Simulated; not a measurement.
**Molecular dynamics of GaSi16O32**

Input file:

```yaml
accuracy: low
crystal:
  lattice:
    - [-10.0, 0.0, 0.0]
    - [0.0, -8.73, 0.0]
    - [0.0, 0.0, 8.201]
  atoms:
    - { symbol: Si, position: [0.45089691, 0.35306993, 0.56327763] }
    - { symbol: Si, position: [0.53779017, 0.67364887, 0.06051908] }
    - { symbol: Si, position: [0.51732357, 0.34945709, 0.92955464] }
    - { symbol: Si, position: [0.47738591, 0.68246799, 0.43690979] }
    - { symbol: O, position: [0.49287969, 0.71694837, 0.2440445] }
    - { symbol: O, position: [0.5029561, 0.40684867, 0.7425205] }
    - { symbol: O, position: [0.42241137, 0.5112157, 0.46309745] }
    - { symbol: O, position: [0.56873454, 0.49222507, 0.03988155] }
    - { symbol: O, position: [0.56234925, 0.26076538, 0.4572249] }
    - { symbol: O, position: [0.41570962, 0.71832297, 0.93812356] }
    - { symbol: O, position: [0.37686258, 0.29052724, 0.00397902] }
    - { symbol: O, position: [0.62164855, 0.69917269, 0.52654692] }
    - { symbol: Si, position: [0.22239369, 0.84226542, 0.57418354] }
    - { symbol: Si, position: [0.27587312, 0.16132153, 0.07205113] }
    - { symbol: Si, position: [0.28290555, 0.82444238, 0.94979287] }
    - { symbol: Si, position: [0.20812584, 0.17827902, 0.44484163] }
    - { symbol: O, position: [0.279031, 0.16495365, 0.26856525] }
    - { symbol: O, position: [0.21577821, 0.83454397, 0.77130919] }
    - { symbol: O, position: [0.17470258, 0.00976051, 0.51525986] }
    - { symbol: O, position: [0.32725274, -0.00633757, 0.01261194] }
    - { symbol: O, position: [0.37396359, 0.80812819, 0.51225937] }
    - { symbol: O, position: [0.12589275, 0.19239667, 1.00637296] }
    - { symbol: O, position: [0.17764417, 0.75167236, 0.07813087] }
    - { symbol: O, position: [0.30646718, 0.26866591, 0.56865721] }
    - { symbol: Si, position: [0.95799266, 0.32838063, 0.55931393] }
    - { symbol: Si, position: [0.04565211, 0.64363158, 0.06638429] }
    - { symbol: Si, position: [0.02493507, 0.31980414, 0.93222257] }
    - { symbol: Si, position: [0.98043625, 0.65322711, 0.43090624] }
    - { symbol: O, position: [0.00417115, 0.59097162, 0.24792939] }
    - { symbol: O, position: [0.01241508, 0.28741682, 0.73922929] }
    - { symbol: O, position: [0.93089581, 0.51050687, 0.54222728] }
    - { symbol: O, position: [0.08152669, 0.49134576, -0.03833025] }
    - { symbol: O, position: [0.06771388, 0.27084723, 0.42657478] }
    - { symbol: O, position: [0.92757231, 0.73771624, 0.98106375] }
    - { symbol: O, position: [0.87937058, 0.30493111, 0.01956821] }
    - { symbol: O, position: [0.12007082, 0.71679039, 0.5024552] }
    - { symbol: Si, position: [0.73981098, 0.82467217, 0.54705164] }
    - { symbol: Si, position: [0.76730622, 0.17326429, 0.04672712] }
    - { symbol: Si, position: [0.79962787, 0.83657593, 0.92484864] }
    - { symbol: Si, position: [0.69834374, 0.16514307, 0.42927116] }
    - { symbol: O, position: [0.73129733, 0.16136365, 0.2374623] }
    - { symbol: O, position: [0.80154751, 0.82094211, 0.72836196] }
    - { symbol: O, position: [0.67773431, -0.00991742, 0.49308269] }
    - { symbol: O, position: [0.82465784, 0.01328617, -0.02181276] }
    - { symbol: O, position: [0.8645814, 0.78394457, 0.42666462] }
    - { symbol: O, position: [0.63159433, 0.21544657, 0.94399382] }
    - { symbol: O, position: [0.67093621, 0.76917944, 0.01928128] }
    - { symbol: O, position: [0.81831687, 0.23925795, 0.53361111] }
    - { symbol: Ga, position: [0.52208909, 0.01499746, 0.75742037], spin: 0.2 }
magnetization:
  spin_polarized: true
basis:
  ecutwfc: 420.0
kpoints:
  mp_grid: { grid: [1, 1, 1] }
hamiltonian:
  xc: pbesol
  pseudopotentials: { kind: paw, paw: { folder: soft_1 } }
scf:
  occupations: { method: fermi_dirac, width: 0.02 }
  lower_state_search: "off"
md:
  timestep: 1.5
  n_steps: 220
  ensemble: nve
  temperature: 2400.0
  initial_velocities: maxwell_boltzmann
  seed: 813243
```

Command:

```bash
$ dft run input.yaml --threads 4 --pin off --max-ram 10240MiB --backend cpu --events-out ev --progress --plain --runs-dir out
```

It starts from a relaxed structure.

Output, in part (step lines):

```
md step     0: t =     0.00 fs  T =  2400.0 K  F+E_penalty+E_count = -31685.99449272 eV  E_kin = 14.890752 eV  conserved = -31671.10374084 eV  (14 SCF iters)
md step     1: t =     1.50 fs  T =  2333.8 K  F+E_penalty+E_count = -31685.57512337 eV  E_kin = 14.480162 eV  conserved = -31671.09496163 eV  (10 SCF iters)
md step     2: t =     3.00 fs  T =  2156.2 K  F+E_penalty+E_count = -31684.45356679 eV  E_kin = 13.378257 eV  conserved = -31671.07530934 eV  (10 SCF iters)
md step     3: t =     4.50 fs  T =  1915.0 K  F+E_penalty+E_count = -31682.93252380 eV  E_kin = 11.881829 eV  conserved = -31671.05069466 eV  (9 SCF iters)
md step     4: t =     6.00 fs  T =  1670.0 K  F+E_penalty+E_count = -31681.39110428 eV  E_kin = 10.361376 eV  conserved = -31671.02972869 eV  (9 SCF iters)
md step     5: t =     7.50 fs  T =  1471.7 K  F+E_penalty+E_count = -31680.15145304 eV  E_kin = 9.131373 eV  conserved = -31671.02008031 eV  (9 SCF iters)
md step     6: t =     9.00 fs  T =  1344.2 K  F+E_penalty+E_count = -31679.36331500 eV  E_kin = 8.339763 eV  conserved = -31671.02355247 eV  (9 SCF iters)
md step     7: t =    10.50 fs  T =  1279.9 K  F+E_penalty+E_count = -31678.97626225 eV  E_kin = 7.941151 eV  conserved = -31671.03511159 eV  (9 SCF iters)
[... lines left out ...]
```

The steps, from the saved trajectory:

| time (fs) | T (K) | potential energy less start (eV) | conserved less start (meV/atom) |
| --- | --- | --- | --- |
| 0 | 2400 | 0.000 | 0.00 |
| 10.5 | 1280 | 7.018 | 1.40 |
| 21 | 970 | 8.935 | 1.22 |
| 31.5 | 841 | 9.724 | 1.08 |
| 42 | 1290 | 6.925 | 0.76 |
| 52.5 | 1203 | 7.491 | 1.29 |
| 63 | 1250 | 7.187 | 1.06 |
| 73.5 | 1071 | 8.303 | 1.14 |
| 84 | 1144 | 7.849 | 1.13 |
| 94.5 | 1100 | 8.131 | 1.33 |
| 105 | 1190 | 7.561 | 1.08 |
| 115.5 | 1256 | 7.149 | 1.00 |
| 126 | 1091 | 8.184 | 1.28 |
| 136.5 | 1214 | 7.412 | 1.12 |
| 147 | 1140 | 7.874 | 1.15 |
| 157.5 | 1226 | 7.335 | 1.09 |
| 168 | 1166 | 7.719 | 1.24 |
| 178.5 | 1232 | 7.300 | 1.06 |
| 189 | 1080 | 8.243 | 1.14 |
| 199.5 | 1106 | 8.082 | 1.04 |
| 210 | 1118 | 8.011 | 1.13 |
| 220.5 | 1084 | 8.227 | 1.24 |
| 231 | 1156 | 7.775 | 1.11 |
| 241.5 | 1173 | 7.666 | 1.07 |
| 252 | 1265 | 7.094 | 1.05 |
| 262.5 | 1150 | 7.815 | 1.21 |
| 273 | 1263 | 7.097 | 0.92 |
| 283.5 | 1262 | 7.107 | 1.00 |
| 294 | 1325 | 6.723 | 1.02 |
| 304.5 | 1195 | 7.534 | 1.18 |
| 315 | 1116 | 8.024 | 1.14 |
| 325.5 | 1099 | 8.136 | 1.31 |

All steps were run. The conserved energy stayed within 1.8 meV per atom of its start (net change 1.1 meV per atom), so there is no drift, though single steps change it by up to 25 meV in the whole system, a sign of fast motions only just resolved. Over the second half the temperature averaged 0.49 of the 2400 K drawn at the start: a run that starts near a minimum puts about half its kinetic energy into the potential. A run of 0.33 ps of so small a system gives no equilibrium averages. Limits of this set-up: coarse k mesh, PAW files made for another functional, a small cell, in which the defect meets its images, a typed lattice constant that wasn't relaxed here, low accuracy level.

Mean squared displacements from the first frame to the last, about the centre of mass: Si 0.21 Å², O 0.59 Å², Ga 0.01 Å².

Last frame:

```xyz
49
Lattice="-10.0000 0.0000 0.0000 0.0000 -8.7300 0.0000 0.0000 0.0000 8.2010" Properties=species:S:1:pos:R:3
Si -5.068 -2.775 4.494
Si -5.172 -6.226 0.514
Si -5.620 -3.202 7.653
Si -4.534 -5.757 3.531
O -5.104 -5.898 2.040
O -5.486 -3.293 5.950
O -4.598 -4.085 3.723
O -5.891 -4.791 -0.075
O -6.207 -2.111 3.649
O -3.620 -6.279 8.382
O -4.206 -2.507 0.014
O -5.397 -6.392 4.697
Si -1.980 -7.196 4.565
Si -2.986 -1.589 0.249
Si -2.639 -7.412 7.753
Si -2.408 -1.461 3.460
O -2.431 -1.524 1.820
O -2.539 -6.865 6.165
O -2.028 0.012 4.101
O -3.280 -0.162 -0.386
O -3.072 -6.502 3.544
O -1.870 -2.397 7.519
O -1.192 -7.335 0.458
O -3.665 -1.753 4.416
Si -9.709 -2.884 4.682
Si -0.100 -5.894 0.508
Si -0.335 -3.098 7.668
Si -9.363 -5.758 3.531
O 0.006 -5.361 1.995
O 0.520 -2.860 6.234
O -9.319 -4.212 3.867
O -0.460 -4.678 -0.504
O -1.256 -2.452 4.164
O -8.569 -6.278 8.664
O -9.482 -2.299 0.545
O -0.456 -6.847 4.093
Si -6.843 -6.978 4.812
Si -8.091 -1.418 0.504
Si -7.577 -7.270 7.905
Si -7.446 -1.057 3.561
O -7.687 -0.920 1.969
O -7.414 -6.810 6.335
O -7.064 0.223 4.432
O -8.441 0.060 -0.332
O -7.764 -6.017 3.997
O -6.980 -2.407 7.990
O -6.132 -7.574 0.400
O -8.676 -1.641 4.233
Ga -5.250 -0.220 6.225
```

Time of the run: 27 min on 4 threads of Arm Neoverse V2 (shared host), peak memory 1.1 GiB.
